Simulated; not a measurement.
# SnAu: a listed cell, distorted in several ways

Nothing is relaxed unless a step says so.

The COD entry's cell or inner coordinates are ideal or old and differ from later refinements, so a difference from it is no clean test against experiment.

Program: an electronic-structure code. Level of theory: DFT PBE, scalar-relativistic, plane waves, PAW. These are calculated values, not measurements.

1 further run of the same task is left out (set aside as unsound or not needed).

## Step 1: The system as given

The structure is hexagonal, space group P6_3/mmc (No. 194). Conventional cell: a = 4.314 Å, b = 4.314 Å, c = 5.512 Å, α = 90.00°, β = 90.00°, γ = 120.00°. Sn (site symmetry -6m2) has 6 Au at 2.85 Å as nearest neighbours. Au (site symmetry -3m) has 2 Au at 2.76 Å and 6 Sn at 2.85 Å as nearest neighbours.

Coordinates:

```
Sn Au
1.0
     4.31400    0.00000    0.00000
    -2.15700    3.73603    0.00000
     0.00000    0.00000    5.51200
Sn Au
2 2
Direct
  0.33333 0.66667 0.25000
  0.66667 0.33333 0.75000
  0.00000 0.00000 0.00000
  0.00000 0.00000 0.50000
```

The structure comes from the Crystallography Open Database.

## Step 2: A distortion of lower symmetry

The change: strain xx, yy, zz, yz, xz, xy = -5.4, -5.4, +0.6, +0.0, +0.0, +0.0 %; atoms moved by 0.25 Å root mean square, at most 0.35 Å.

input.yaml

```yaml
crystal:
  lattice:
    - [4.0822935882, 0.0, 0.0]
    - [-2.0411467941, 3.5353699531, 0.0]
    - [0.0, 0.0, 5.54667048]
  atoms:
    - { symbol: Sn, position: [0.3333333333, 0.6666666667, 0.3141424874] }
    - { symbol: Sn, position: [0.6666666667, 0.3333333333, 0.6858575126] }
    - { symbol: Au, position: [0.0, 0.0, 0.0] }
    - { symbol: Au, position: [0.0, 0.0, 0.5] }
basis:
  ecutwfc: 420
kpoints:
  mp_grid: { grid: [12, 12, 8] }
hamiltonian:
  xc: pbe
scf:
  occupations: { method: gaussian, width: 0.1 }
output:
  forces: true
  stress: true
  eigenvalues: true
```

## Step 3: A change within the space group

input.yaml

```yaml
crystal:
  lattice:
    - [4.4950138194, 0.0, 0.0]
    - [-2.2475069097, 3.892796158, 0.0]
    - [0.0, 0.0, 5.66060352]
  atoms:
    - { symbol: Sn, position: [0.3333333333, 0.6666666667, 0.25] }
    - { symbol: Sn, position: [0.6666666667, 0.3333333333, 0.75] }
    - { symbol: Au, position: [0.0, 0.0, 0.0] }
    - { symbol: Au, position: [0.0, 0.0, 0.5] }
basis:
  ecutwfc: 420
kpoints:
  mp_grid: { grid: [12, 12, 8] }
hamiltonian:
  xc: pbe
scf:
  occupations: { method: gaussian, width: 0.1 }
output:
  forces: true
  stress: true
  eigenvalues: true
```

## Step 4: A change within the space group

input.yaml: that of step 3 with these lines changed.

```diff
@@ -2,5 +2,5 @@
   lattice:
-    - [4.4950138194, 0.0, 0.0]
-    - [-2.2475069097, 3.892796158, 0.0]
-    - [0.0, 0.0, 5.66060352]
+    - [4.3263796202, 0.0, 0.0]
+    - [-2.1631898101, 3.7467546576, 0.0]
+    - [0.0, 0.0, 5.03173944]
   atoms:
```

## Step 5: A change within a subgroup

input.yaml

```yaml
crystal:
  lattice:
    - [4.4002784136, 0.0, 0.0]
    - [-2.2001392068, 4.0472810913, 0.0]
    - [0.0, 0.0, 5.65867432]
  atoms:
    - { symbol: Sn, position: [0.3335239308, 0.6670478615, 0.2450504326] }
    - { symbol: Sn, position: [0.6664760692, 0.3329521385, 0.7450504326] }
    - { symbol: Au, position: [0.0182076976, 0.0364153951, 0.0049495674] }
    - { symbol: Au, position: [-0.0182076976, -0.0364153951, 0.5049495674] }
basis:
  ecutwfc: 420
kpoints:
  mp_grid: { grid: [10, 10, 8] }
hamiltonian:
  xc: pbe
scf:
  occupations: { method: gaussian, width: 0.1 }
output:
  forces: true
  stress: true
  eigenvalues: true
```

## Step 6: A change within the space group

input.yaml

```yaml
crystal:
  lattice:
    - [4.3254305406, 0.0, 0.0]
    - [-2.1627152703, 3.7459327305, 0.0]
    - [0.0, 0.0, 5.6919668]
  atoms:
    - { symbol: Sn, position: [0.3333333333, 0.6666666667, 0.25] }
    - { symbol: Sn, position: [0.6666666667, 0.3333333333, 0.75] }
    - { symbol: Au, position: [0.0, 0.0, 0.0] }
    - { symbol: Au, position: [0.0, 0.0, 0.5] }
basis:
  ecutwfc: 420
kpoints:
  mp_grid: { grid: [12, 12, 8] }
hamiltonian:
  xc: pbe
scf:
  occupations: { method: gaussian, width: 0.1 }
output:
  forces: true
  stress: true
  eigenvalues: true
```

## Step 7: A distortion of lower symmetry

input.yaml

```yaml
crystal:
  lattice:
    - [4.3987685141, 0.0, 0.0]
    - [-2.199384257, 3.8094452786, 0.0]
    - [0.0, 0.0, 5.9510308]
  atoms:
    - { symbol: Sn, position: [0.3333333333, 0.6666666667, 0.25] }
    - { symbol: Sn, position: [0.6666666667, 0.3333333333, 0.75] }
    - { symbol: Au, position: [0.0, 0.0, -0.025656995] }
    - { symbol: Au, position: [0.0, 0.0, 0.525656995] }
basis:
  ecutwfc: 420
kpoints:
  mp_grid: { grid: [12, 12, 8] }
hamiltonian:
  xc: pbe
scf:
  occupations: { method: gaussian, width: 0.1 }
output:
  forces: true
  stress: true
  eigenvalues: true
```

What does the calculation give? Wanted: for each run, case; energy; pressure; largest force.

As calculated:

| step | case | energy (meV/atom) | pressure (GPa) | largest force (eV/Å) | gap on the mesh (eV) |
| --- | --- | --- | --- | --- | --- |
|  | listed cell, run earlier | 0 | 6.6 | 0.00 | 0.00 |
| 2 | a distortion of lower symmetry | +478.9 | 28.2 | 3.47 | 0.00 |
| 3 | a change within the space group | -25.8 | -2.3 | 0.00 | 0.00 |
| 4 | a change within the space group | +223.6 | 21.0 | 0.00 | 0.00 |
| 5 | a change within a subgroup | -4.4* | -2.9 | 0.12 | 0.00 |
| 6 | a change within the space group | -24.4 | 2.8 | 0.00 | 0.00 |
| 7 | a distortion of lower symmetry | +40.0 | -1.1 | 1.62 | 0.00 |

Energies are counted from the listed cell, with the smearing taken to zero; a star marks another k mesh, which can shift energies by itself, so starred rows don't rank against the others. A gap of 0.00 means none on the mesh at this level.

What this shows: At the listed geometry the pressure is 6.6 GPa and the largest force 0.00 eV/Å: not this functional's equilibrium. Step 3 lies 25.8 meV/atom under the listed cell, so the listed cell is not the lowest arrangement at this level. The costliest is step 2, at 479 meV/atom. Among the distorted cells of the listed formula and level the largest force, 3.47 eV/Å, comes in step 2, shared by 2 atoms. The pressure is 28.2 GPa in the smallest cell and -2.9 GPa in the largest; between them shape and moved atoms count too. The distorted cells of the listed formula and level show no gap on the mesh. The runs treat Au without spin-orbit coupling.

Timing: 7 timed runs behind this (PBE single point; inputs of 4 atoms) needed 8.3 to 90 s of wall time each (median 32 s), on one thread of Intel Xeon 6975P-C (Granite Rapids), where recorded. Some hosts were shared, so the times are rough. The program was a development build.
